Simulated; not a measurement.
# CuO2 (Cmcm): further runs, part 2 of 2

The steps go on from the part before.

## (3) Relaxation of cell and atoms, r2SCAN

Input file input.yaml:

```yaml
crystal:
  lattice:
    - [1.412615, -5.210747, 0.0]
    - [1.412615, 5.210747, 0.0]
    - [0.0, 0.0, 4.343424]
  atoms:
    - { symbol: Cu, position: [0.167253, 0.832747, 0.75] }
    - { symbol: Cu, position: [0.832747, 0.167253, 0.25] }
    - { symbol: O, position: [0.78897, 0.21103, 0.75] }
    - { symbol: O, position: [0.21103, 0.78897, 0.25] }
    - { symbol: O, position: [0.551486, 0.448514, 0.75] }
    - { symbol: O, position: [0.448514, 0.551486, 0.25] }
hamiltonian:
  xc: r2scan
  pseudopotentials: { kind: paw }
kpoints:
  mp_grid: { grid: [10, 10, 6] }
scf:
  occupations: { method: fermi_dirac, width: 0.05 }
output:
  forces: true
  stress: true
  eigenvalues: true
relax:
  f_tol: 0.01
  max_steps: 40
  cell: { stress_tol: 0.05 }
```

Potentials or basis: built-in PAW.

Command:

```console
$ dft run input.yaml --threads 2 --pin off --max-ram 5632MiB --backend cpu --events-out ev --progress --plain --runs-dir out
```

Output:

```text
Warning: RAYON_NUM_THREADS=2 ignored (pool sized by the plan → 2); use --threads N
Engine: dft, aarch64-unknown-linux-gnu
Pseudopotentials: kind: paw
Pseudopotential: Cu, paw, valence charge 19, recommended cutoff 500 eV (meta_gga), Cu.paw
Pseudopotential: O, paw, valence charge 6, recommended cutoff 500 eV (meta_gga), O.paw
Functional definition: r2SCAN
  parameter k0 = 0.174
  parameter k1 = 0.065
  parameter a1 = 4.9479
  exchange = r2scan_x(k0 = k0, k1 = k1, a1 = a1)
  correlation = r2scan_c
Crystal: 6 atoms, lattice volume = 63.942 Å³
Basis set: ecut = 500 eV, 1605 PW (Γ), exchange–correlation on 160×160×128 points (64 copies of the dense FFT grid, shifted against one another)
Bands: 38, of which v1, the nominal top of the filled ones, is band 31 counted from 1 (30 counted from 0)
Symmetry: 8 space group operations
Space group: Cmcm (ITA 63), of the structure as read, at distance tolerance 4.0e-5 Å
k-points: 124 of 600
Non-local potential: Cu, projectors of the file, l = 0: 3, l = 1: 2, l = 2: 3, l = 3: 1
Non-local potential: O, projectors of the file, l = 0: 2, l = 1: 2, l = 2: 1
PAW form: soft (Blöchl's): semilocal exchange-correlation on the pseudo side does not see the compensation charge
PAW frozen core: Cu, regenerated for the run's functional (the file was generated under x = pbe(κ = 0.804, μ = 0.2195149727645171), c = pbe(β = 0.06672455060314922))
PAW frozen core: O, regenerated for the run's functional (the file was generated under x = pbe(κ = 0.804, μ = 0.2195149727645171), c = pbe(β = 0.06672455060314922))
PAW one-centre angular grid: Cu, 590 points (default); XC on 160 Gauss nodes
PAW one-centre angular grid: O, 302 points (default); XC on 160 Gauss nodes
Initial density: superposition of atomic densities (neutral atoms: chi_scale 0, normalization atom), corrected by the library's trained network
[... 137 lines left out ...]
  E_kinetic    = 1283.026341
  E_local      = -11436.847646  (includes V_loc(G=0)·N_el)
  E_nonlocal   = 950.623670
  E_hartree    = 4892.038984
  E_xc         = -457.887903
  E_vxc        = -667.231864  (∫ρ·V_xc dr)
  E_paw        = -3959.684318  (= ΣΔE_a)
  E_vpaw       = -1062.979066  (= ΣTr[D̂ρ^β])
  E_aug_tail   = 0.004068  (compensation charges beyond the density's cutoff)
  E_vtau       = 44.688568  (kinetic-family band-sum trace: ∫τ·v_τ [+ j·A + Jᵃ·Aᵃ] dr)
  E_ewald      = -6797.508772
  E_core_change = -0.729980  (= ΣΔE_core)
  E_smearing   = -0.033087  (= −TS)
  E_closure    = -0.000000  (closes the sum)
  Σ components = -15526.998643   (vs F -15526.998643, Δ=0.00e0)
--- Forces (eV/Å), atoms counted from 1 ---
  atom   1  Cu     0.00000000    -0.00046363    -0.00000000
  atom   2  Cu    -0.00000000     0.00046363     0.00000000
  atom   3  O      0.00000000    -0.00033229    -0.00000000
  atom   4  O     -0.00000000     0.00033229     0.00000000
  atom   5  O     -0.00000000     0.00018271     0.00000000
  atom   6  O      0.00000000    -0.00018271    -0.00000000
  max |Σ_I F_I| component: 2.71e-20 eV/Å
--- Stress (GPa, compression-positive) ---
        0.032518       0.000000       0.000000
        0.000000       0.017353      -0.000000
        0.000000      -0.000000       0.026799
  P = ⅓ Tr σ = 0.0256 GPa (0.256 kbar)
--- Band table (eV; the first three rows and the last of 124) ---
  k-point 0: bands = ["-108.9701", "-108.9698", "-65.0368", "-65.0358", "-64.9665", "-64.9640", "-64.2130", "-64.2096", "-12.1156", "-10.4293", "-10.3879", "-9.2510", "1.5792", "2.0844", "2.3281", "2.5727", "2.6626", "3.2831", "5.0866", "5.1550", "5.3474", "5.5020", "5.6976", "6.1286", "6.3483", "6.7446", "7.2675", "7.3630", "7.6302", "7.7742", "7.8591", "9.0544", "9.9122", "10.1530", "15.6281", "19.8564", "20.4208", "20.6999"]
  k-point 1: bands = ["-108.9701", "-108.9698", "-65.0367", "-65.0358", "-64.9663", "-64.9642", "-64.2127", "-64.2098", "-12.0154", "-10.5234", "-10.3558", "-9.3355", "1.5288", "2.0303", "2.4802", "2.5795", "2.6581", "3.5811", "4.9949", "5.0733", "5.3420", "5.4712", "5.7198", "6.2291", "6.3973", "6.5341", "6.7342", "7.4035", "7.5141", "7.8609", "8.4524", "8.8751", "9.9266", "10.1331", "15.9917", "19.4162", "20.1724", "21.4843"]
  k-point 2: bands = ["-108.9700", "-108.9699", "-65.0365", "-65.0360", "-64.9659", "-64.9647", "-64.2121", "-64.2104", "-11.7324", "-10.8757", "-10.1512", "-9.5621", "1.5341", "1.8798", "2.5980", "2.6441", "2.9058", "4.2011", "4.3850", "4.9701", "5.3381", "5.4083", "5.7869", "6.0323", "6.4735", "6.5075", "6.6958", "7.2913", "7.5318", "8.1248", "8.1643", "8.9502", "9.9657", "10.0825", "16.9267", "19.3226", "19.3458", "20.9524"]
  k-point 123: bands = ["-108.9699", "-108.9699", "-65.0363", "-65.0363", "-64.9653", "-64.9653", "-64.2113", "-64.2113", "-11.0567", "-11.0567", "-10.2212", "-10.2212", "2.6014", "2.6014", "2.6851", "2.6851", "3.4432", "3.4432", "4.5108", "4.5108", "5.2793", "5.2793", "5.7472", "5.7472", "6.2219", "6.2219", "6.4913", "6.4913", "7.6512", "7.6512", "8.6654", "8.6654", "10.2228", "10.2228", "19.0112", "19.0112", "19.5394", "19.5394"]
--- Relaxed structure (8 steps of the walk, 8 accepted, 1 SCFs on fresh bases) ---
  F+E_penalty+E_count = -15526.99864255 eV   max|allowed force component| = 4.636e-4 eV/Å   (the final SCF, on the basis selected at the relaxed cell)
  cell:  # Å, volume = 58.0997 Å³
    - [1.3775166730160469, -4.872083287483654, 1.9796838673962032e-17]
    - [1.3775166730160469, 4.872083287483654, -1.9796838673962026e-17]
    - [8.995234582559334e-33, -1.6501677057169513e-17, 4.328449730426084]
  atoms:
    - { symbol: Cu, position: [0.15682140504530478, 0.8431785949546953, 0.7500000000000001] }
    - { symbol: Cu, position: [0.8431785949546953, 0.15682140504530478, 0.25] }
    - { symbol: O, position: [0.7831129523108468, 0.21688704768915323, 0.7500000000000001] }
    - { symbol: O, position: [0.21688704768915323, 0.7831129523108468, 0.25] }
    - { symbol: O, position: [0.5324077927415966, 0.4675922072584034, 0.7500000000000001] }
    - { symbol: O, position: [0.4675922072584034, 0.5324077927415966, 0.25] }
```

It took 3.1 min on 2 threads of Arm Neoverse V1, shared host; peak memory 0.79 GiB.

What came out:

* Free energy: -15526.9986 eV
* Relaxed volume: 9.68 Å³/atom
* Relaxed cell: a = 5.063 Å, b = 5.063 Å, c = 4.328 Å, α = 90.00°, β = 90.00°, γ = 148.42°
* Space group after relaxing (to 0.05 Å): Cmcm (No. 63)
* Energy gained by relaxing: 28.1 meV/atom
* Ionic steps: 9
* Pressure after relaxing: 0.0 GPa
* Band gap on the k mesh: none (metal or under the smearing width)

Step by step:
```csv
step,energy change (eV),largest force (eV/Å),volume (Å³)
1,0.0000,0.5568,63.94
2,-0.1211,0.3774,60.21
3,-0.1514,0.1949,56.06
4,-0.1653,0.0799,58.07
5,-0.1694,0.2382,58.62
6,-0.1733,0.0317,58.17
7,-0.1736,0.0058,58.10
8,-0.1736,0.0003,58.10
9,-0.1683,0.0005,58.10
```

Final structure:
```yaml
crystal:
  lattice:
    - [1.37752, -4.87208, 0.00000]
    - [1.37752, 4.87208, 0.00000]
    - [0.00000, 0.00000, 4.32845]
  atoms:
    - { symbol: Cu, position: [0.15682, 0.84318, 0.75000] }
    - { symbol: Cu, position: [0.84318, 0.15682, 0.25000] }
    - { symbol: O, position: [0.78311, 0.21689, 0.75000] }
    - { symbol: O, position: [0.21689, 0.78311, 0.25000] }
    - { symbol: O, position: [0.53241, 0.46759, 0.75000] }
    - { symbol: O, position: [0.46759, 0.53241, 0.25000] }
```

Caveat: the plane-wave basis is chosen anew once the cell has moved, so the energies of steps on either side of that aren't comparable; the run has no spin polarisation; semilocal functionals often make such compounds metallic where correlation or magnetic order opens a gap, which also shifts bond lengths; the PAW data sets come from PBE, with cores solved anew for the run's functional, which leaves a small shift of forces and pressure.
